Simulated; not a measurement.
# FH₇OSi₃: a few steps of dynamics

Aim: follow FH₇OSi₃ for 30 steps with a Nosé-Hoover thermostat (300 K) and see how far bonds stretch and how energy moves between motion and potential.

Computed with an electronic-structure code, Gaussian basis. Level: revPBE/6-31G*.

### Step 1. The geometry

An earlier PBE0-D4 in a triple-zeta def2 set relaxation fixed the geometry.

SMILES `F[SiH]([SiH3])O[SiH3]`, 12 atoms, charge 0, spin multiplicity 1.

Atoms are counted from 1 here; the program's logs count them from 0.

Bond lengths: F1–Si2 1.601 Å, Si2–Si3 2.346 Å, Si2–O4 1.623 Å, Si2–H6 1.482 Å, Si3–H7 1.488 Å, Si3–H8 1.487 Å, Si3–H9 1.487 Å, O4–Si5 1.640 Å, Si5–H10 1.482 Å, Si5–H11 1.487 Å, Si5–H12 1.483 Å. Angles: F1–Si2–Si3 108.0°, F1–Si2–O4 108.7°, F1–Si2–H6 106.7°, Si3–Si2–O4 111.3°, Si3–Si2–H6 114.4°, O4–Si2–H6 107.6°, Si2–Si3–H7 109.4°, Si2–Si3–H8 110.0°, Si2–Si3–H9 110.3°, H7–Si3–H8 108.9°, H7–Si3–H9 108.9°, H8–Si3–H9 109.2°, Si2–O4–Si5 148.0°, O4–Si5–H10 108.2°, O4–Si5–H11 109.7°, O4–Si5–H12 109.7°, H10–Si5–H11 109.7°, H10–Si5–H12 110.0° and more.

Coordinates:

```xyz
12
charge 0, multiplicity 1
F    -1.8132   -1.3809   -0.8593
Si   -1.3047   -0.0866   -0.0666
Si   -0.2064    1.3139   -1.5954
O    -0.3043   -0.5629    1.1197
Si    1.1929   -1.0709    1.5565
H    -2.4982    0.5194    0.5698
H     0.3158    2.5114   -0.8825
H    -1.1543    1.7574   -2.6521
H     0.9319    0.5959   -2.2289
H     1.4547   -0.6063    2.9394
H     2.2065   -0.4940    0.6341
H     1.2561   -2.5516    1.4992
```

### Step 2. Dynamics

Contents of in.yaml:

```yaml
crystal:
  periodic: [false, false, false]
  atoms:
    - {symbol: F, position_ang: [-1.813173, -1.380895, -0.859270]}
    - {symbol: Si, position_ang: [-1.304676, -0.086598, -0.066625]}
    - {symbol: Si, position_ang: [-0.206363, 1.313935, -1.595433]}
    - {symbol: O, position_ang: [-0.304344, -0.562944, 1.119747]}
    - {symbol: Si, position_ang: [1.192923, -1.070905, 1.556502]}
    - {symbol: H, position_ang: [-2.498160, 0.519371, 0.569849]}
    - {symbol: H, position_ang: [0.315761, 2.511410, -0.882511]}
    - {symbol: H, position_ang: [-1.154327, 1.757352, -2.652078]}
    - {symbol: H, position_ang: [0.931864, 0.595933, -2.228889]}
    - {symbol: H, position_ang: [1.454749, -0.606302, 2.939391]}
    - {symbol: H, position_ang: [2.206503, -0.494024, 0.634116]}
    - {symbol: H, position_ang: [1.256142, -2.551630, 1.499201]}
basis:
  gaussian: {orbitals: "6-31G*"}
magnetization: {spin_polarized: true, initial_magnetization: 0}
hamiltonian: {xc: {name: revPBE}}
md: {timestep: 2 fs, n_steps: 30, ensemble: nvt_nose_hoover, temperature: 300, initial_velocities: maxwell_boltzmann, seed: 892}
```

On the command line:

```console
dft run in.yaml --threads 4 --pin off --events-out ev --progress --plain --max-ram 10444MiB
```

The program printed:

```text
Functional definition: revPBE
  name "revPBE"
  cite "Zhang & Yang, Phys. Rev. Lett. 80, 890 (1998) doi:10.1103/PhysRevLett.80.890"
  cite "Perdew, Burke & Ernzerhof, Phys. Rev. Lett. 77, 3865 (1996) doi:10.1103/PhysRevLett.77.3865"
  parameter kappa = 1.245
  parameter beta = 0.06672455060314922
  exchange = pbe_x(kappa = kappa, mu = beta*pi^2/3)
  correlation = pbe_c(beta = beta)
1193 factors; their error is unknown
mean field evaluation 1: about -28499.4825 eV, gradient 4.3e1 eV
mean field evaluation 2: about -28469.6172 eV, gradient 9.6e1 eV
mean field evaluation 4: about -28505.5919 eV, gradient 8.4e0 eV
mean field evaluation 8: about -28505.8137 eV, gradient 3.4e-1 eV
mean field evaluation 16: about -28505.7020 eV, gradient 6.6e-5 eV
mean field -28505.70198433 eV, -1047.5652260653 hartree, gradient 6.6e-5 eV, S^2 0.000000; 0 other end points of the search recorded, 0 dependent functions left out
the calculation of the forces begins
reference -28505.70204356 eV, -1047.5652282421 hartree; 33, 33 occupied and 68, 68 virtual orbitals, 1193 factors
md step     0: t =     0.00 fs  T =   300.0 K  F+E_penalty+E_count = -28505.70198433 eV  E_kin = 0.387780 eV  conserved = -28505.31420433 eV  (28 SCF iters)
these checks for a lower state are left out or cut short: starts, cluster_reference, orbital_swaps, neighbouring_geometries, increment
1193 factors; their error is unknown
mean field -28505.64232097 eV, -1047.5630334773 hartree, gradient 4.6e-6 eV, S^2 0.000000; 0 other end points of the search recorded, 0 dependent functions left out
the calculation of the forces begins
reference -28505.64238024 eV, -1047.5630356553 hartree; 33, 33 occupied and 68, 68 virtual orbitals, 1193 factors
md step     1: t =     2.00 fs  T =   259.3 K  F+E_penalty+E_count = -28505.64232097 eV  E_kin = 0.335201 eV  conserved = -28505.30712476 eV  (30 SCF iters)
these checks for a lower state are left out or cut short: starts, cluster_reference, orbital_swaps, neighbouring_geometries, increment
1193 factors; their error is unknown
mean field -28505.55074396 eV, -1047.5596680842 hartree, gradient 1.7e-5 eV, S^2 0.000000; 0 other end points of the search recorded, 0 dependent functions left out
the calculation of the forces begins
reference -28505.55080332 eV, -1047.5596702656 hartree; 33, 33 occupied and 68, 68 virtual orbitals, 1193 factors
md step     2: t =     4.00 fs  T =   191.6 K  F+E_penalty+E_count = -28505.55074396 eV  E_kin = 0.247645 eV  conserved = -28505.30313942 eV  (29 SCF iters)
[... from here on, the SCF cycles and remarks between the steps are left out ...]
md step     3: t =     6.00 fs  T =   145.6 K  F+E_penalty+E_count = -28505.49253997 eV  E_kin = 0.188172 eV  conserved = -28505.30449593 eV  (27 SCF iters)
md step     4: t =     8.00 fs  T =   114.8 K  F+E_penalty+E_count = -28505.45301930 eV  E_kin = 0.148371 eV  conserved = -28505.30491187 eV  (27 SCF iters)
md step     5: t =    10.00 fs  T =    95.9 K  F+E_penalty+E_count = -28505.42624905 eV  E_kin = 0.123899 eV  conserved = -28505.30279052 eV  (28 SCF iters)
md step     6: t =    12.00 fs  T =   116.4 K  F+E_penalty+E_count = -28505.44975522 eV  E_kin = 0.150463 eV  conserved = -28505.29998862 eV  (28 SCF iters)
md step     7: t =    14.00 fs  T =   187.4 K  F+E_penalty+E_count = -28505.54981708 eV  E_kin = 0.242210 eV  conserved = -28505.30876367 eV  (28 SCF iters)
md step     8: t =    16.00 fs  T =   236.9 K  F+E_penalty+E_count = -28505.61430521 eV  E_kin = 0.306248 eV  conserved = -28505.30993915 eV  (27 SCF iters)
md step     9: t =    18.00 fs  T =   246.0 K  F+E_penalty+E_count = -28505.62025623 eV  E_kin = 0.318043 eV  conserved = -28505.30497883 eV  (26 SCF iters)
md step    10: t =    20.00 fs  T =   252.2 K  F+E_penalty+E_count = -28505.62905326 eV  E_kin = 0.325967 eV  conserved = -28505.30681323 eV  (27 SCF iters)
md step    11: t =    22.00 fs  T =   247.4 K  F+E_penalty+E_count = -28505.62272311 eV  E_kin = 0.319826 eV  conserved = -28505.30763365 eV  (27 SCF iters)
md step    12: t =    24.00 fs  T =   217.7 K  F+E_penalty+E_count = -28505.58300838 eV  E_kin = 0.281378 eV  conserved = -28505.30735355 eV  (27 SCF iters)
md step    13: t =    26.00 fs  T =   175.3 K  F+E_penalty+E_count = -28505.52209793 eV  E_kin = 0.226597 eV  conserved = -28505.30211887 eV  (27 SCF iters)
md step    14: t =    28.00 fs  T =   167.3 K  F+E_penalty+E_count = -28505.51183277 eV  E_kin = 0.216292 eV  conserved = -28505.30301413 eV  (27 SCF iters)
md step    15: t =    30.00 fs  T =   181.9 K  F+E_penalty+E_count = -28505.53622762 eV  E_kin = 0.235136 eV  conserved = -28505.30952115 eV  (28 SCF iters)
md step    16: t =    32.00 fs  T =   173.6 K  F+E_penalty+E_count = -28505.51869043 eV  E_kin = 0.224411 eV  conserved = -28505.30376014 eV  (30 SCF iters)
md step    17: t =    34.00 fs  T =   176.5 K  F+E_penalty+E_count = -28505.52165486 eV  E_kin = 0.228156 eV  conserved = -28505.30409821 eV  (29 SCF iters)
md step    18: t =    36.00 fs  T =   195.6 K  F+E_penalty+E_count = -28505.54797708 eV  E_kin = 0.252808 eV  conserved = -28505.30704207 eV  (29 SCF iters)
md step    19: t =    38.00 fs  T =   198.7 K  F+E_penalty+E_count = -28505.55154458 eV  E_kin = 0.256813 eV  conserved = -28505.30803501 eV  (28 SCF iters)
md step    20: t =    40.00 fs  T =   174.6 K  F+E_penalty+E_count = -28505.51640522 eV  E_kin = 0.225657 eV  conserved = -28505.30548022 eV  (29 SCF iters)
md step    21: t =    42.00 fs  T =   155.1 K  F+E_penalty+E_count = -28505.48572836 eV  E_kin = 0.200543 eV  conserved = -28505.30125904 eV  (30 SCF iters)
md step    22: t =    44.00 fs  T =   168.7 K  F+E_penalty+E_count = -28505.50802543 eV  E_kin = 0.218005 eV  conserved = -28505.30750015 eV  (30 SCF iters)
md step    23: t =    46.00 fs  T =   174.6 K  F+E_penalty+E_count = -28505.51185438 eV  E_kin = 0.225634 eV  conserved = -28505.30527983 eV  (29 SCF iters)
md step    24: t =    48.00 fs  T =   183.8 K  F+E_penalty+E_count = -28505.51858403 eV  E_kin = 0.237558 eV  conserved = -28505.30182422 eV  (29 SCF iters)
md step    25: t =    50.00 fs  T =   222.4 K  F+E_penalty+E_count = -28505.57081698 eV  E_kin = 0.287493 eV  conserved = -28505.30618563 eV  (27 SCF iters)
md step    26: t =    52.00 fs  T =   255.9 K  F+E_penalty+E_count = -28505.61287878 eV  E_kin = 0.330762 eV  conserved = -28505.30748964 eV  (27 SCF iters)
md step    27: t =    54.00 fs  T =   260.5 K  F+E_penalty+E_count = -28505.61614361 eV  E_kin = 0.336727 eV  conserved = -28505.30756233 eV  (27 SCF iters)
md step    28: t =    56.00 fs  T =   240.7 K  F+E_penalty+E_count = -28505.58437293 eV  E_kin = 0.311184 eV  conserved = -28505.30407988 eV  (26 SCF iters)
md step    29: t =    58.00 fs  T =   221.7 K  F+E_penalty+E_count = -28505.55944803 eV  E_kin = 0.286545 eV  conserved = -28505.30639156 eV  (27 SCF iters)
these checks for a lower state are left out or cut short: starts, cluster_reference, orbital_swaps, neighbouring_geometries, increment
1193 factors; their error is unknown
mean field -28505.51109936 eV, -1047.5582111720 hartree, gradient 8.8e-5 eV, S^2 0.000000; 0 other end points of the search recorded, 0 dependent functions left out
the calculation of the forces begins
reference -28505.51115894 eV, -1047.5582133616 hartree; 33, 33 occupied and 68, 68 virtual orbitals, 1193 factors
1193 factors; their error is unknown
mean field evaluation 224: about -28505.5111 eV, gradient 1.2e-5 eV
mean field -28505.51109936 eV, -1047.5582111720 hartree, gradient 8.8e-5 eV, S^2 0.000000; 1 other end points of the search recorded, 0 dependent functions left out
the calculation of the forces begins
reference -28505.51115894 eV, -1047.5582133616 hartree; 33, 33 occupied and 68, 68 virtual orbitals, 1193 factors
md step    30: t =    60.00 fs  T =   185.0 K  F+E_penalty+E_count = -28505.51109936 eV  E_kin = 0.239112 eV  conserved = -28505.30783107 eV  (30 SCF iters)
Total energy: -28505.51115894 eV, -1047.5582133616 hartree
Atom 0 at    -1.822769    -1.444800    -0.894622 Å, force     0.379254     0.768007     0.509379 eV/Å
Atom 1 at    -1.264502    -0.103694    -0.072834 Å, force    -0.676511    -0.240706    -0.989919 eV/Å
Atom 2 at    -0.253561     1.383114    -1.635034 Å, force     0.434867    -0.857930    -0.111068 eV/Å
Atom 3 at    -0.262131    -0.492217     1.155363 Å, force    -0.212083     0.449921    -0.206799 eV/Å
Atom 4 at     1.190037    -1.110949     1.604236 Å, force     0.204141    -0.573345     1.025758 eV/Å
Atom 5 at    -2.399500     0.505293     0.664890 Å, force    -0.390819     0.117123    -0.126653 eV/Å
Atom 6 at     0.652690     2.345053    -0.958069 Å, force    -0.099869     0.448001     0.216032 eV/Å
Atom 7 at    -1.264242     1.946135    -2.537980 Å, force    -0.529399     0.575283    -0.128742 eV/Å
Atom 8 at     0.661052     0.720211    -2.623792 Å, force     0.073055    -0.313881     0.093247 eV/Å
Atom 9 at     1.455803    -0.536630     2.965306 Å, force     0.313211     0.092634    -0.144096 eV/Å
Atom 10 at     2.309892    -0.966043     0.645532 Å, force     0.239615     0.280153    -0.240976 eV/Å
Atom 11 at     0.883834    -2.535462     1.770610 Å, force     0.264539    -0.745262     0.103837 eV/Å
Dipole moment:     0.213605     0.192673     0.086403 e Å
```

Wall time 64 s (4 threads of Arm Neoverse V1, shared host); peak memory 0.6 GiB.

### Step 3. Frames and traces

One row in 2; energies are counted from the first frame:

```csv
time (fs),T (K),potential (meV),conserved (meV),Si3–H7 (Å)
0.0,300,0.0,0.00,1.488
4.0,192,151.2,11.06,1.569
8.0,115,249.0,9.29,1.528
12.0,116,252.2,14.21,1.451
16.0,237,87.7,4.26,1.514
20.0,252,72.9,7.39,1.577
24.0,218,119.0,6.85,1.507
28.0,167,190.2,11.19,1.446
32.0,174,183.3,10.44,1.529
36.0,196,154.0,7.16,1.561
40.0,175,185.6,8.72,1.474
44.0,169,194.0,6.70,1.459
48.0,184,183.4,12.38,1.552
52.0,256,89.1,6.71,1.547
56.0,241,117.6,10.12,1.455
60.0,185,190.9,6.37,1.485
```

Positions (Å) and forces (eV/Å) at 60.0 fs:

```xyz
12

F    -1.823   -1.445   -0.895    0.379    0.768    0.509
Si   -1.265   -0.104   -0.073   -0.677   -0.241   -0.990
Si   -0.254    1.383   -1.635    0.435   -0.858   -0.111
O    -0.262   -0.492    1.155   -0.212    0.450   -0.207
Si    1.190   -1.111    1.604    0.204   -0.573    1.026
H    -2.400    0.505    0.665   -0.391    0.117   -0.127
H     0.653    2.345   -0.958   -0.100    0.448    0.216
H    -1.264    1.946   -2.538   -0.529    0.575   -0.129
H     0.661    0.720   -2.624    0.073   -0.314    0.093
H     1.456   -0.537    2.965    0.313    0.093   -0.144
H     2.310   -0.966    0.646    0.240    0.280   -0.241
H     0.884   -2.535    1.771    0.265   -0.745    0.104
```

### Step 4. What came out

| quantity | value |
| --- | --- |
| length | 30 steps of 2.0 fs |
| temperature, first and last frame | 300, 185 K |
| temperature, second half | mean 198 K, from 155 to 261 K |
| swing of the potential | 276 meV |
| largest change of the conserved energy | 14.21 meV |
| range of Si3–H7 | 1.444 to 1.577 Å |

From 300 K at the start the temperature swings between 96 and 300 K: with 12 atoms it has no steady value yet; energy flows between kinetic and potential parts, and any thermostat adds or takes heat. The conserved energy moves by 14.21 meV, 5.2 % of the potential's swing. Si3–H7 swings most, by 0.13 Å; no bond breaks. A run of 60 fs gives no averages.
